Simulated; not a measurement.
# CHGe+ (quintet): inputs that go wrong

2 inputs are run for CHGe+ (quintet) as typed; the log has to tell whether the result can be used and what must change.

Method: the settings change from run to run; program: unnamed code, Gaussian basis.

21 further runs of the same task are left out: 9 that didn't finish, 12 set aside as unsound or not needed.

### Step 1. The system

The geometry is a PBE0/def2-TZVP stationary point (not a proven minimum) of the parent state, kept for this charge and spin. No spin-orbit coupling is included. 

3 atoms, charge 1, spin multiplicity 5.

Atoms are counted from 1 here; the program's logs count them from 0.

Bond lengths: Ge1–C2 1.987 Å, C2–H3 1.097 Å. Angles: Ge1–C2–H3 132.1°.

Coordinates:

```
Ge    0.0000    0.0140    0.3105
C     0.0000   -0.1369   -1.6710
H     0.0000    0.6198   -2.4658
```

### Step 2. Input 1

in.yaml reads:

```yaml
crystal:
  periodic: [false, false, false]
  atoms:
    - {symbol: Ge, position_ang: [0.000000, 0.014036, 0.310508]}
    - {symbol: C, position_ang: [0.000000, -0.136900, -1.670999]}
    - {symbol: H, position_ang: [0.000000, 0.619772, -2.465821]}
basis:
  gaussian: {orbitals: STO-3G, fitting: {mean_field: def2-universal-jkfit}}
total_charge: 1
magnetization: {spin_polarized: false, initial_magnetization: 4}
correlation: {active_space: {window: {electrons: 6, orbitals: 6}, states: [{multiplicity: 5, weights: [1, 1]}], root: 2}}
scf: {lower_state_search: off}
```

The run is started by

```bash
> dft run in.yaml --threads 1 --pin off --events-out ev --progress --plain --max-ram 2393MiB
```

What it wrote:

```text
Error: the active space averages no state 2, counted from zero
```

Run time: 0.03 s. Hardware: 1 thread of Arm Neoverse V2, shared host.

What is wrong: The run was refused. The root asked for lies beyond the states averaged. Cure: average more states or name a lower root.

### Step 3. Input 2

in.yaml reads:

```yaml
crystal:
  periodic: [false, false, false]
  atoms:
    - {symbol: Ge, position_ang: [0.000000, 0.014036, 0.310508]}
    - {symbol: C, position_ang: [0.000000, -0.136900, -1.670999]}
    - {symbol: H, position_ang: [0.000000, 0.619772, -2.465821]}
basis:
  gaussian: {orbitals: def2-SVP}
total_charge: 1
magnetization: {spin_polarized: false, initial_magnetization: 4}
correlation: {method: mp2, frozen_orbitals: {Ge: 0}}
```

The command is unchanged.

What it wrote:

```text
Functional definition: HF
  name "HF"
  cite "Fock, Z. Phys. 61, 126 (1930) doi:10.1007/BF01340294"
  parent pbe
  exchange = exact_x
  correlation = 0
Error: "frozen_orbitals" has no count for C
```

It took 0.03 s on 1 thread of Arm Neoverse V2, shared host.

Diagnosis: The run was refused. The frozen-orbital counts are incomplete or too large. Cure: leave frozen_orbitals out, or give each element a count that its core has.

### Step 4. Summary

```tsv
input	level	ended	cause	time
1	CASSCF(6,6)/STO-3G	refused	the root asked for lies beyond the states averaged	0.03 s
2	MP2 on ROHF/def2-SVP	refused	the frozen-orbital counts are incomplete or too large	0.03 s
```

2 refused.
